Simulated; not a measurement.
**Tl: which structure is lowest**

3 trial structures of Tl are relaxed, then compared.

Program: an electronic-structure code. Level of theory: DFT PBE, scalar-relativistic, plane waves, PAW. These are calculated values, not measurements.

## (1) The system as given

Symmetry: Im-3m, No. 229, cubic system. The conventional cell has a = 3.882 Å, b = 3.882 Å, c = 3.882 Å, α = 90.00°, β = 90.00°, γ = 90.00°. Around Tl (site symmetry m-3m) lie 8 Tl at 3.36 Å.

Structure file:

```xyz
1
Lattice="-1.9410 1.9410 1.9410 1.9410 -1.9410 1.9410 1.9410 1.9410 -1.9410" Properties=species:S:1:pos:R:3 pbc="T T T"
Tl    0.0000    0.0000    0.0000
```

This is candidate A: structure reported for this formula (Im-3m, No. 229).

## (2) Probe: one point at the start (candidate A)

The input, input.yaml:

```yaml
crystal:
  lattice:
    - [-1.941, 1.941, 1.941]
    - [1.941, -1.941, 1.941]
    - [1.941, 1.941, -1.941]
  atoms:
    - { symbol: Tl, position: [0.0, 0.0, 0.0] }
basis:
  ecutwfc: 420
kpoints:
  mp_grid: { grid: [6, 6, 6] }
hamiltonian:
  xc: pbe
scf:
  occupations: { method: gaussian, width: 0.1 }
  lower_state_search: "off"
output:
  forces: true
  stress: true
  eigenvalues: true
```

Log, shortened:

```text
[...]
SCF converged after 6 iterations
Free energy (F): -11444.123948 eV
[...]
E sigma→0 (E₀):  -11444.120566 eV
Entropy (-TS):   -0.006764 eV (-6.764 meV/atom)
Fermi energy:    9.921079 eV
[...]
--- Forces (eV/Å), atoms counted from 1 ---
  atom   1  Tl    -0.00000000     0.00000000     0.00000000
[...]
--- Stress (GPa, compression-positive) ---
        2.373587       0.000000       0.000000
       -0.000000       2.373587      -0.000000
        0.000000      -0.000000       2.373587
  P = ⅓ Tr σ = 2.3736 GPa (23.736 kbar)
--- Band table (eV; the first three rows and the last of 16) ---
  k-point 0: bands = ["-1.5570", "-1.5570", "-1.5570", "-1.1481", "-1.1481", "0.2102", "20.7010", "20.7010", "20.7010", "22.3694", "22.3694"]
[...]
```

Wall time 1.3 s (1 thread of an x86-64 CPU, shared host); peak memory 0.38 GiB.

Read-out: pressure 2.4 GPa, largest force 0.00 eV/Å, gap on this mesh none (metal). By this gap the next run takes a mesh of 20×20×20.

## (3) Full relaxation (candidate A)

Changes to input.yaml since step 2:

```diff
@@ -10,3 +10,3 @@
 kpoints:
-  mp_grid: { grid: [6, 6, 6] }
+  mp_grid: { grid: [20, 20, 20] }
 hamiltonian:
@@ -15,3 +15,2 @@
   occupations: { method: gaussian, width: 0.1 }
-  lower_state_search: "off"
 output:
@@ -20 +19,6 @@
   eigenvalues: true
+relax:
+  adjacent_minimum: "off"
+  f_tol: 0.01
+  max_steps: 80
+  cell: { stress_tol: 0.05 }
```

Log:

```text
Warning: RAYON_NUM_THREADS=1 ignored (pool sized by the plan → 1); use --threads N
Engine: dft, x86_64-unknown-linux-gnu
Pseudopotentials: kind: paw
Pseudopotential: Tl, paw, valence charge 13, recommended cutoff 420 eV (normal), Tl.paw
Functional definition: PBE
  parameter kappa = 0.804
  parameter beta = 0.06672455060314922
  exchange = pbe_x(kappa = kappa, mu = beta*pi^2/3)
  correlation = pbe_c(beta = beta)
Crystal: 1 atoms, lattice volume = 29.251 Å³
Basis set: ecut = 420 eV, 603 PW (Γ), exchange–correlation on 48×48×48 points (8 copies of the dense FFT grid, shifted against one another)
Bands: 11, of which v1, the nominal top of the filled ones, is band 7 counted from 1 (6 counted from 0)
Symmetry: 48 space group operations
Space group: Im-3m (ITA 229), of the structure as read, at distance tolerance 3.1e-5 Å
k-points: 256 of 8000
Non-local potential: Tl, projectors of the file, l = 0: 2, l = 1: 2, l = 2: 2, l = 3: 1
PAW form: soft (Blöchl's): semilocal exchange-correlation on the pseudo side does not see the compensation charge
PAW one-centre angular grid: Tl, 590 points (default); XC on 64 Gauss nodes
Initial density: superposition of atomic densities (neutral atoms: chi_scale 0, normalization atom), corrected by the library's trained network
Initial wavefunctions: pseudopotential atomic-orbital guess
Functional: x = pbe(κ = 0.804, μ = 0.2195149727645171), c = pbe(β = 0.06672455060314922)
SCF iter   1: F=—  HF=-11444.133735 eV  |F-HF|=—  |Δ(HF+E_count)|=         —  Δρ=5.46e-4  dr2=5.50e-5  ethr=1.77e-3  ⟨swp⟩=5.5  Hψ=17851  notcnv=0
preconditioner: auto → Kerker (q_TF=auto, 2.383 Å⁻¹)  [metal: Δε(μ)=0.019 eV  Ē_g=17.560 eV  σ=0.100 eV  W_gap=0.11  n_scr=12 (ndim 8)  ℏωp=24.8 eV  f_vac=0.000  D(μ)=0.63/eV (n_scr^D=0)]
SCF iter   2: F=—  HF=-11444.133251 eV  |F-HF|=—  |Δ(HF+E_count)|=   4.84e-4  Δρ=3.39e-4  dr2=3.49e-5  ethr=4.23e-7  ⟨swp⟩=2.5  Hψ=6770  notcnv=0
SCF iter   3: F=—  HF=-11444.133251 eV  |F-HF|=—  |Δ(HF+E_count)|=   3.00e-7  Δρ=1.79e-4  dr2=8.56e-6  ethr=2.68e-7  ⟨swp⟩=2.0  Hψ=4308  notcnv=0
SCF iter   4: F=—  HF=-11444.133252 eV  |F-HF|=—  |Δ(HF+E_count)|=   1.37e-6  Δρ=6.16e-5  dr2=1.27e-6  ethr=6.58e-8  ⟨swp⟩=1.9  Hψ=3666  notcnv=0
SCF iter   5: F=—  HF=-11444.133252 eV  |F-HF|=—  |Δ(HF+E_count)|=   5.92e-8  Δρ=2.17e-5  dr2=1.28e-7  ethr=9.77e-9  ⟨swp⟩=2.0  Hψ=4205  notcnv=0
SCF iter   6: F=-11444.133252 eV  HF=-11444.133252 eV  |F-HF|=2.82e-9  |Δ(HF+E_count)|=   1.78e-8  Δρ=5.76e-6  dr2=8.75e-9  ethr=7.69e-10  ⟨swp⟩=5.2  Hψ=9037  notcnv=0
SCF 1 converged in 6 iterations: F = -11444.133252 eV  dr2 = 8.75e-9
relax step   1: F+E_penalty+E_count = -11444.13325191 eV  Δ(F+E_penalty+E_count) = +0.000e0 eV  max|allowed force component| = 0.000e0 eV/Å  Δτ_max = 0.0000 Å  P = +2.288 GPa  Ω = 29.251 Å³  (6 SCF iters, dr2 threshold 1.00e-7 eV, accepted)
Crystal: 1 atoms, lattice volume = 30.757 Å³
Initial density: handed on by an earlier stage of this run
Initial wavefunctions: those handed on with the density
iter 1 solved again at ethr=2.51e-6 eV; its pass at ethr=3.10e-3 eV (dr2=3.27e-4 eV) is discarded
SCF iter   1: F=—  HF=-11444.146180 eV  |F-HF|=—  |Δ(HF+E_count)|=         —  Δρ=9.53e-4  dr2=4.12e-4  ethr=2.51e-6  ⟨swp⟩=2.1  Hψ=25086  notcnv=0
preconditioner: auto → Kerker (q_TF=auto, 2.364 Å⁻¹)  [metal: Δε(μ)=0.032 eV  Ē_g=17.302 eV  σ=0.100 eV  W_gap=0.17  n_scr=12 (ndim 8)  ℏωp=24.1 eV  f_vac=0.000  D(μ)=0.61/eV (n_scr^D=0)]
SCF iter   2: F=—  HF=-11444.146070 eV  |F-HF|=—  |Δ(HF+E_count)|=   1.10e-4  Δρ=5.55e-4  dr2=1.28e-4  ethr=2.51e-6  ⟨swp⟩=2.0  Hψ=4218  notcnv=0
SCF iter   3: F=—  HF=-11444.146037 eV  |F-HF|=—  |Δ(HF+E_count)|=   3.36e-5  Δρ=1.45e-4  dr2=6.25e-6  ethr=9.85e-7  ⟨swp⟩=2.0  Hψ=4446  notcnv=0
SCF iter   4: F=—  HF=-11444.146035 eV  |F-HF|=—  |Δ(HF+E_count)|=   1.50e-6  Δρ=2.26e-5  dr2=1.10e-7  ethr=4.81e-8  ⟨swp⟩=2.0  Hψ=4305  notcnv=0
SCF iter   5: F=-11444.146035 eV  HF=-11444.146035 eV  |F-HF|=5.32e-9  |Δ(HF+E_count)|=   1.69e-7  Δρ=4.14e-6  dr2=4.44e-9  ethr=7.69e-10  ⟨swp⟩=5.0  Hψ=12976  notcnv=0
SCF 2 converged in 5 iterations: F = -11444.146035 eV  dr2 = 4.44e-9
relax step   2: F+E_penalty+E_count = -11444.14603534 eV  Δ(F+E_penalty+E_count) = -1.278e-2 eV  max|allowed force component| = 0.000e0 eV/Å  Δτ_max = 0.0000 Å  P = +0.605 GPa  Ω = 30.757 Å³  energy of the carried Pulay correction = -4.138e-4 eV  (5 SCF iters, dr2 threshold 1.00e-7 eV, accepted)
Crystal: 1 atoms, lattice volume = 31.337 Å³
Basis set: ecut = 420 eV, 627 PW (Γ), exchange–correlation on 48×48×48 points (8 copies of the dense FFT grid, shifted against one another)
iter 1 solved again at ethr=3.08e-7 eV; its pass at ethr=3.10e-3 eV (dr2=4.01e-5 eV) is discarded
SCF iter   1: F=—  HF=-11444.147128 eV  |F-HF|=—  |Δ(HF+E_count)|=         —  Δρ=3.33e-4  dr2=5.22e-5  ethr=3.08e-7  ⟨swp⟩=2.2  Hψ=25121  notcnv=0
preconditioner: auto → Kerker (q_TF=auto, 2.356 Å⁻¹)  [metal: Δε(μ)=0.015 eV  Ē_g=17.182 eV  σ=0.100 eV  W_gap=0.09  n_scr=12 (ndim 8)  ℏωp=23.9 eV  f_vac=0.000  D(μ)=0.60/eV (n_scr^D=0)]
SCF iter   2: F=—  HF=-11444.147114 eV  |F-HF|=—  |Δ(HF+E_count)|=   1.35e-5  Δρ=1.93e-4  dr2=1.61e-5  ethr=3.08e-7  ⟨swp⟩=2.0  Hψ=4346  notcnv=0
SCF iter   3: F=—  HF=-11444.147110 eV  |F-HF|=—  |Δ(HF+E_count)|=   4.29e-6  Δρ=5.16e-5  dr2=8.50e-7  ethr=1.24e-7  ⟨swp⟩=2.0  Hψ=4442  notcnv=0
SCF iter   4: F=-11444.147110 eV  HF=-11444.147110 eV  |F-HF|=2.13e-8  |Δ(HF+E_count)|=   2.63e-8  Δρ=8.23e-6  dr2=1.47e-8  ethr=7.69e-10  ⟨swp⟩=2.9  Hψ=10636  notcnv=0
SCF 3 converged in 4 iterations: F = -11444.147110 eV  dr2 = 1.47e-8
relax step   3: F+E_penalty+E_count = -11444.14711026 eV  Δ(F+E_penalty+E_count) = -1.075e-3 eV  max|allowed force component| = 0.000e0 eV/Å  Δτ_max = 0.0000 Å  P = +0.083 GPa  Ω = 31.337 Å³  energy of the carried Pulay correction = -5.641e-4 eV  (4 SCF iters, dr2 threshold 1.00e-7 eV, accepted)
Crystal: 1 atoms, lattice volume = 31.431 Å³
iter 1 solved again at ethr=6.74e-9 eV; its pass at ethr=3.10e-3 eV (dr2=8.76e-7 eV) is discarded
SCF iter   1: F=—  HF=-11444.147111 eV  |F-HF|=—  |Δ(HF+E_count)|=         —  Δρ=5.20e-5  dr2=1.37e-6  ethr=6.74e-9  ⟨swp⟩=2.8  Hψ=24307  notcnv=0
preconditioner: auto → Kerker (q_TF=auto, 2.355 Å⁻¹)  [metal: Δε(μ)=0.018 eV  Ē_g=17.159 eV  σ=0.100 eV  W_gap=0.10  n_scr=12 (ndim 8)  ℏωp=23.9 eV  f_vac=0.000  D(μ)=0.59/eV (n_scr^D=0)]
SCF iter   2: F=—  HF=-11444.147112 eV  |F-HF|=—  |Δ(HF+E_count)|=   4.93e-7  Δρ=3.10e-5  dr2=4.45e-7  ethr=6.74e-9  ⟨swp⟩=2.0  Hψ=4409  notcnv=0
SCF iter   3: F=—  HF=-11444.147112 eV  |F-HF|=—  |Δ(HF+E_count)|=   1.04e-7  Δρ=8.74e-6  dr2=2.60e-8  ethr=3.43e-9  ⟨swp⟩=2.0  Hψ=4404  notcnv=0
SCF iter   4: F=-11444.147112 eV  HF=-11444.147112 eV  |F-HF|=5.66e-10  |Δ(HF+E_count)|=   3.00e-9  Δρ=1.33e-6  dr2=3.92e-10  ethr=1.32e-10  ⟨swp⟩=4.0  Hψ=7982  notcnv=0
SCF 4 converged in 4 iterations: F = -11444.147112 eV  dr2 = 3.92e-10
relax step   4: F+E_penalty+E_count = -11444.14711164 eV  Δ(F+E_penalty+E_count) = -1.380e-6 eV  max|allowed force component| = 0.000e0 eV/Å  Δτ_max = 0.0000 Å  P = +0.004 GPa  Ω = 31.431 Å³  energy of the carried Pulay correction = -5.880e-4 eV  (4 SCF iters, dr2 threshold 1.72e-8 eV, accepted)
Initial wavefunctions: pseudopotential atomic-orbital guess (no wavefunctions were taken with the density)
iter 1 solved again at ethr=2.29e-7 eV; its pass at ethr=3.10e-3 eV (dr2=2.98e-5 eV) is discarded
SCF iter   1: F=—  HF=-11444.147658 eV  |F-HF|=—  |Δ(HF+E_count)|=         —  Δρ=1.24e-4  dr2=9.53e-7  ethr=2.29e-7  ⟨swp⟩=3.2  Hψ=25593  notcnv=0
preconditioner: auto → Kerker (q_TF=auto, 2.355 Å⁻¹)  [metal: Δε(μ)=0.018 eV  Ē_g=17.157 eV  σ=0.100 eV  W_gap=0.10  n_scr=12 (ndim 8)  ℏωp=23.9 eV  f_vac=0.000  D(μ)=0.59/eV (n_scr^D=0)]
SCF iter   2: F=—  HF=-11444.147663 eV  |F-HF|=—  |Δ(HF+E_count)|=   5.08e-6  Δρ=6.28e-5  dr2=1.84e-7  ethr=7.33e-9  ⟨swp⟩=2.6  Hψ=4652  notcnv=0
SCF iter   3: F=—  HF=-11444.147664 eV  |F-HF|=—  |Δ(HF+E_count)|=   1.15e-6  Δρ=1.18e-5  dr2=1.07e-8  ethr=1.42e-9  ⟨swp⟩=2.0  Hψ=4472  notcnv=0
SCF iter   4: F=—  HF=-11444.147664 eV  |F-HF|=—  |Δ(HF+E_count)|=   3.18e-8  Δρ=5.35e-7  dr2=1.32e-10  ethr=8.21e-11  ⟨swp⟩=3.0  Hψ=4475  notcnv=0
SCF iter   5: F=—  HF=-11444.147664 eV  |F-HF|=—  |Δ(HF+E_count)|=  1.09e-11  Δρ=2.18e-7  dr2=1.08e-11  ethr=1.00e-12  ⟨swp⟩=5.0  Hψ=10568  notcnv=0
SCF iter   6: F=-11444.147664 eV  HF=-11444.147664 eV  |F-HF|=7.28e-12  |Δ(HF+E_count)|=  7.28e-12  Δρ=4.25e-8  dr2=8.22e-13  ethr=1.00e-12  ⟨swp⟩=4.7  Hψ=9008  notcnv=0
SCF 5 converged in 6 iterations: F = -11444.147664 eV  dr2 = 8.22e-13
relax step   5: F+E_penalty+E_count = -11444.14766438 eV  Δ(F+E_penalty+E_count) = -5.527e-4 eV  max|allowed force component| = 0.000e0 eV/Å  Δτ_max = 0.0000 Å  P = -0.005 GPa  Ω = 31.431 Å³  stress off target by 5.04e-3 GPa  SCF on the basis re-selected at this cell (its energy is not comparable with the rows above)  (6 SCF iters)
basis re-selected at this cell: Δ(F+E_penalty+E_count) = -5.527e-4 eV, ΔP = -0.009 GPa vs the last step (what re-selecting the basis moved, of the pressure what is left beyond the Pulay correction that the steps carried, after the strain that the cell walked since its last selection, with what the two solves' SCF thresholds leave and, on support functions, any second-order correction that the steps lacked; it is no measure of the basis error at this ecutwfc). This SCF's stress stands 5.04e-3 GPa from its target on what of the cell is left free (relax.cell.stress_tol is 5.00e-2 GPa) and its largest allowed force component is 0.00e0 eV/Å (relax.f_tol is 1.00e-2 eV/Å): within both
SCF converged after 6 iterations
Free energy (F): -11444.147664 eV
Harris-Foulkes:  -11444.147664 eV  (|F-HF|=7.28e-12)
Internal energy: -11444.144691 eV  (E = F + TS)
E sigma→0 (E₀):  -11444.146178 eV
Entropy (-TS):   -0.002974 eV (-2.974 meV/atom)
Fermi energy:    9.136966 eV
--- Per-component energies (eV) ---
  E_band       = -7.618100
  E_kinetic    = 333.017272
  E_local      = -928.800198  (includes V_loc(G=0)·N_el)
  E_nonlocal   = 317.123807
  E_hartree    = 342.643315
  E_xc         = -230.507879
  E_vxc        = -141.807585  (∫ρ·V_xc dr)
  E_paw        = -10163.955361  (= ΣΔE_a)
  E_vpaw       = -272.438035  (= ΣTr[D̂ρ^β])
  E_aug_tail   = 0.000034  (compensation charges beyond the density's cutoff)
  E_ewald      = -1113.665681
  E_smearing   = -0.002974  (= −TS)
  E_closure    = 0.000000  (closes the sum)
  Σ components = -11444.147664   (vs F -11444.147664, Δ=0.00e0)
--- Forces (eV/Å), atoms counted from 1 ---
  atom   1  Tl     0.00000000     0.00000000     0.00000000
  max |Σ_I F_I| component: 4.11e-32 eV/Å
--- Stress (GPa, compression-positive) ---
       -0.005037      -0.000000      -0.000000
        0.000000      -0.005037      -0.000000
       -0.000000       0.000000      -0.005037
  P = ⅓ Tr σ = -0.0050 GPa (-0.050 kbar)
--- Band table (eV; the first three rows and the last of 256) ---
  k-point 0: bands = ["-2.4371", "-2.4371", "-2.4371", "-2.0940", "-2.0940", "-0.3001", "18.9932", "18.9932", "18.9932", "21.2205", "21.2205"]
  k-point 1: bands = ["-2.4406", "-2.4341", "-2.4242", "-2.0979", "-2.0941", "-0.2483", "18.3848", "18.7966", "18.8965", "20.9144", "21.1452"]
  k-point 2: bands = ["-2.4508", "-2.4267", "-2.3864", "-2.1086", "-2.0943", "-0.0917", "17.0320", "18.2942", "18.6081", "20.4112", "20.9562"]
  k-point 255: bands = ["-2.5861", "-2.5861", "-1.9241", "-1.9241", "-1.9241", "7.0430", "10.5719", "10.5719", "10.5719", "15.3276", "15.3276"]
--- Relaxed structure (4 steps of the walk, 4 accepted, 1 SCFs on fresh bases) ---
  F+E_penalty+E_count = -11444.14766438 eV   max|allowed force component| = 0.000e0 eV/Å   (the final SCF, on the basis selected at the relaxed cell)
  cell:  # Å, volume = 31.4312 Å³
    - [-1.9880787912437847, 1.9880787912437847, 1.9880787912437847]
    - [1.9880787912437847, -1.9880787912437847, 1.9880787912437847]
    - [1.9880787912437847, 1.9880787912437847, -1.9880787912437847]
  atoms:
    - { symbol: Tl, position: [0.0, 0.0, 0.0] }
```

Run time: 72 s. Hardware: 1 thread of an x86-64 CPU, shared host; peak memory 0.51 GiB.

Relaxation path:

```
step  E - E(step 1) (eV/cell)  largest force component (eV/Å)  pressure (GPa)  volume (Å³)
   1                   0.0000                          0.0000            2.29        29.25
   2                  -0.0128                          0.0000            0.60        30.76
   3                  -0.0139                          0.0000            0.08        31.34
   4                  -0.0139                          0.0000            0.00        31.43
   5                  -0.0144                          0.0000           -0.01        31.43
```

Step 1 is the start. Step 5 repeats the geometry before it on a plane-wave basis chosen anew for that cell, so its energy need not be comparable with the rows above.

Lengths and angles in the start's conventional setting:

|  | before | after | change |
| --- | --- | --- | --- |
| a (Å) | 3.882 | 3.976 | +2.4 % |
| b (Å) | 3.882 | 3.976 | +2.4 % |
| c (Å) | 3.882 | 3.976 | +2.4 % |
| volume (Å³/atom) | 29.25 | 31.43 | +7.5 % |
| shortest distance (Å) | 3.362 | 3.443 | +2.4 % |
| space group (0.01 Å) | Im-3m | Im-3m | same |

The run keeps the 48 symmetry operations of the start, so it could not have lowered the symmetry.

## (4) Second relaxation (candidate A)

Changes to input.yaml since step 3:

```diff
@@ -2,5 +2,5 @@
   lattice:
-    - [-1.941, 1.941, 1.941]
-    - [1.941, -1.941, 1.941]
-    - [1.941, 1.941, -1.941]
+    - [-1.9880787912, 1.9880787912, 1.9880787912]
+    - [1.9880787912, -1.9880787912, 1.9880787912]
+    - [1.9880787912, 1.9880787912, -1.9880787912]
   atoms:
```

Log, shortened:

```text
Warning: RAYON_NUM_THREADS=1 ignored (pool sized by the plan → 1); use --threads N
[...]
[... 3 set-up lines as earlier in the session ...]
[...]
Crystal: 1 atoms, lattice volume = 31.431 Å³
Basis set: ecut = 420 eV, 627 PW (Γ), exchange–correlation on 48×48×48 points (8 copies of the dense FFT grid, shifted against one another)
[...]
--- Relaxed structure (1 steps of the walk, 1 accepted, 1 SCFs on fresh bases) ---
  F+E_penalty+E_count = -11444.14766438 eV   max|allowed force component| = 0.000e0 eV/Å   (the final SCF, on the basis selected at the relaxed cell)
  cell:  # Å, volume = 31.4312 Å³
    - [-1.9880787912, 1.9880787912, 1.9880787912]
    - [1.9880787912, -1.9880787912, 1.9880787912]
    - [1.9880787912, 1.9880787912, -1.9880787912]
  atoms:
    - { symbol: Tl, position: [0.0, 0.0, 0.0] }
```

It took 25 s on 1 thread of an x86-64 CPU, shared host; peak memory 0.51 GiB.

The steps of the relaxation:

| step | E - E(step 1) (eV/cell) | largest force component (eV/Å) | pressure (GPa) | volume (Å³) |
| --- | --- | --- | --- | --- |
| 1 | 0.0000 | 0.0000 | -0.01 | 31.43 |
| 2 | 0.0000 | 0.0000 | -0.01 | 31.43 |

Step 1 is the start. Step 2 repeats the geometry before it on a plane-wave basis chosen anew for that cell, so its energy need not be comparable with the rows above.

Lengths and angles in the start's conventional setting:

|  | before | after | change |
| --- | --- | --- | --- |
| a (Å) | 3.976 | 3.976 | 0.0 % |
| b (Å) | 3.976 | 3.976 | 0.0 % |
| c (Å) | 3.976 | 3.976 | 0.0 % |
| volume (Å³/atom) | 31.43 | 31.43 | 0.0 % |
| shortest distance (Å) | 3.443 | 3.443 | 0.0 % |
| space group (0.01 Å) | Im-3m | Im-3m | same |

The run keeps the 48 symmetry operations of the start, so it could not have lowered the symmetry.

## (5) Candidate B: structure reported for this formula (P6_3/mmc, No. 194)

The structure is hexagonal, space group P6_3/mmc (No. 194). Conventional cell: a = 3.456 Å, b = 3.456 Å, c = 5.525 Å, α = 90.00°, β = 90.00°, γ = 120.00°. Tl (site symmetry -6m2) is surrounded by 12 Tl at 3.41 to 3.46 Å.

```cif
data_structure
_symmetry_space_group_name_H-M 'P6_3/mmc'
_symmetry_Int_Tables_number 194
_cell_length_a 3.4560
_cell_length_b 3.4560
_cell_length_c 5.5250
_cell_angle_alpha 90.000
_cell_angle_beta 90.000
_cell_angle_gamma 120.000
_cell_volume 57.15
loop_
_atom_site_label
_atom_site_type_symbol
_atom_site_symmetry_multiplicity
_atom_site_Wyckoff_symbol
_atom_site_fract_x
_atom_site_fract_y
_atom_site_fract_z
_atom_site_occupancy
Tl1 Tl 2 c 0.33333 0.66667 0.25000 1
```

## (6) Probe: one point at the start (candidate B)

The input, input.yaml:

```yaml
crystal:
  lattice:
    - [3.4559983565, 0.0, 0.0]
    - [-1.7279991783, 2.9929823722, 0.0]
    - [0.0, 0.0, 5.525]
  atoms:
    - { symbol: Tl, position: [0.3333333333, 0.6666666667, 0.25] }
    - { symbol: Tl, position: [0.6666666667, 0.3333333333, 0.75] }
basis:
  ecutwfc: 420
kpoints:
  mp_grid: { grid: [6, 6, 4] }
hamiltonian:
  xc: pbe
scf:
  occupations: { method: gaussian, width: 0.1 }
  lower_state_search: "off"
output:
  forces: true
  stress: true
  eigenvalues: true
```

Log, shortened:

```text
Warning: RAYON_NUM_THREADS=1 ignored (pool sized by the plan → 1); use --threads N
[...]
[... 3 set-up lines as earlier in the session ...]
[...]
Crystal: 2 atoms, lattice volume = 57.149 Å³
Basis set: ecut = 420 eV, 1105 PW (Γ), exchange–correlation on 48×48×80 points (8 copies of the dense FFT grid, shifted against one another)
[...]
  atom   2  Tl     0.00000000    -0.00000000     0.00000000
[...]
--- Stress (GPa, compression-positive) ---
        2.240170      -0.000000       0.000000
       -0.000000       2.240170       0.000000
        0.000000       0.000000       4.848813
  P = ⅓ Tr σ = 3.1097 GPa (31.097 kbar)
--- Band table (eV; the first three rows and the last of 21) ---
  k-point 0: bands = ["-1.3928", "-1.1634", "-1.1496", "-1.1496", "-1.0960", "-1.0960", "-1.0291", "-1.0291", "-0.6915", "-0.6915", "0.3798", "5.3229", "7.5842", "18.4091", "18.4091", "20.4855", "20.4855"]
[...]
```

It took 2.9 s on 1 thread of an x86-64 CPU, shared host; peak memory 0.42 GiB.

From the probe: pressure 3.1 GPa, largest force 0.00 eV/Å, gap on this mesh none (metal). By this gap the next run takes a mesh of 18×18×10.

(Continued in part 2 of 3.)
